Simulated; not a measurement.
Crystal: TaRu.

```
Ta Ru
1.0
     1.65412   -2.34161    0.00000
     1.65412    2.34161    0.00000
     0.00000    0.00000    4.16242
Ta Ru
1 1
Cartesian
  1.6541 0.0000 2.0812
  0.0000 0.0000 0.0000
```

The cell comes from a database or a generator and needn't be the stable form of this composition.

```yaml
Program: an electronic-structure code
Task: relaxation of cell and atoms
Functional: RPBE
Dispersion: D4
Potentials_or_basis: built-in PAW
Cutoff: "420 eV (not typed: the program's choice for these potentials)"
k_mesh: 10 × 10 × 7
Occupations: fermi-dirac, width 0.05 eV
Spin: no spin polarisation
```

At the start: volume 16.12 Å³/atom.

Problem. How do energy, volume and symmetry change on relaxing?

Solution. It ends after 20 steps and the volume is 15.79 Å³/atom (-2.1 %); space group P4/mmm (No. 123, to 0.05 Å).

The path:
```
step  energy change (eV)  largest force (eV/Å)  volume (Å³)
   1              0.0000                0.0000        32.24
   2             -0.0094                0.0000        31.74
   3             -0.0097                0.0000        31.69
   4             -0.0105                0.0000        31.67
   5             -0.0130                0.0000        31.64
   6             -0.0211                0.0000        31.57
   7             -0.0393                0.0000        31.46
   8             -0.1058                0.0000        31.46
   9             -0.2041                0.0000        31.18
  10             -0.2913                0.0000        31.12
  11             -0.3013                0.0000        31.29
  12             -0.3045                0.0000        31.46
  13             -0.3052                0.0000        31.33
  14             -0.3052                0.0000        31.33
  15             -0.3595                0.0000        31.33
  16             -0.3782                0.0000        31.49
  17             -0.3821                0.0000        31.54
  18             -0.3821                0.0000        31.58
  19             -0.3821                0.0000        31.58
  20             -0.3824                0.0000        31.58
```

Final structure:
```
CELL_PARAMETERS angstrom
2.14701 -2.14732 0.00000
2.14701 2.14732 0.00000
0.00000 0.00000 3.42466
ATOMIC_POSITIONS crystal
Ta 0.50000 0.50000 0.50000
Ru 0.00000 0.00000 0.00000
```

Caveat: the plane-wave basis is chosen anew once the cell has moved, so the energies of steps on either side of that aren't comparable; pairwise dispersion overbinds metals, which lowers pressure and volume; the PAW data sets come from PBE, with cores solved anew for the run's functional, which leaves a small shift of forces and pressure.

Run time: the RPBE+D4 cell relaxation behind this (2 atoms in its input) took 37 s of wall time on 2 threads of Arm Neoverse V2, with a peak memory of 0.37 GiB. Launch command: `dft run input.yaml --threads 2 --pin off --max-ram 5632MiB --backend cpu --events-out ev --progress --plain --runs-dir out`. The host was shared, and the program was a development build.
